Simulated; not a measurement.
Program: an electronic-structure code.

input.yaml

```yaml
accuracy: low
crystal:
  lattice:
    - [-4.320519, -7.483358, 0.0]
    - [6.480779, -3.741679, 0.0]
    - [0.0, 0.0, 7.132965]
  atoms:
    - { symbol: Ga, position: [0.55524957, 0.69508962, 0.51716031] }
    - { symbol: Ga, position: [0.49711, 0.33435828, -0.02141337] }
    - { symbol: Sb, position: [0.50143845, 0.67141903, 0.86869418] }
    - { symbol: Sb, position: [0.4869761, 0.35237201, 0.38072165] }
    - { symbol: Ga, position: [0.26535876, 0.16668053, 0.53220017] }
    - { symbol: Ga, position: [0.2591638, 0.85398562, 0.01528324] }
    - { symbol: Sb, position: [0.25113121, 0.16708519, 0.89105838] }
    - { symbol: Sb, position: [0.27087944, 0.82218406, 0.39225501] }
    - { symbol: Ga, position: [0.01326028, 0.65622001, 0.52531313] }
    - { symbol: Ga, position: [-0.00766185, 0.31243336, -0.02198454] }
    - { symbol: Sb, position: [0.02313632, 0.655656, 0.89063901] }
    - { symbol: Sb, position: [0.01317253, 0.32100396, 0.37520831] }
    - { symbol: Ga, position: [0.72873778, 0.17885606, 0.50578176] }
    - { symbol: Ga, position: [0.76511938, 0.8456129, -0.05256744] }
    - { symbol: Sb, position: [0.72643837, 0.17665621, 0.86994143] }
    - { symbol: Sb, position: [0.78132604, 0.86677627, 0.34722961] }
    - { symbol: Na, position: [0.75215119, 0.5119802, 0.18716735] }
basis:
  ecutwfc: 420.0
kpoints:
  mp_grid: { grid: [2, 2, 3] }
hamiltonian:
  xc: pbesol
scf:
  occupations: { method: fermi_dirac, width: 0.1 }
  lower_state_search: "off"
  max_iter: 87
md:
  timestep: -0.5
  n_steps: 25
  ensemble: nvt_nose_hoover
  temperature: 840.0
  initial_velocities: maxwell_boltzmann
  seed: 702744
  nose_hoover: { tau: 50.0, chain_length: 5 }
```

Launched with:

```bash
$ dft run input.yaml --threads 4 --pin off --max-ram 10240MiB --backend cpu --events-out ev --progress --plain --runs-dir out
```

Task: What happens when this is run?

Result: The input was rejected before any iteration.

```
Error: invalid value for `md.timestep`: must be finite and > 0; got -0.5 fs
```

Time and hardware: the PBEsol dynamics run behind this (17 atoms in its input) lasted 0.03 s of wall time on 4 threads of Intel Xeon Platinum 8488C (Sapphire Rapids). The host was shared with other jobs. The program was a development build.
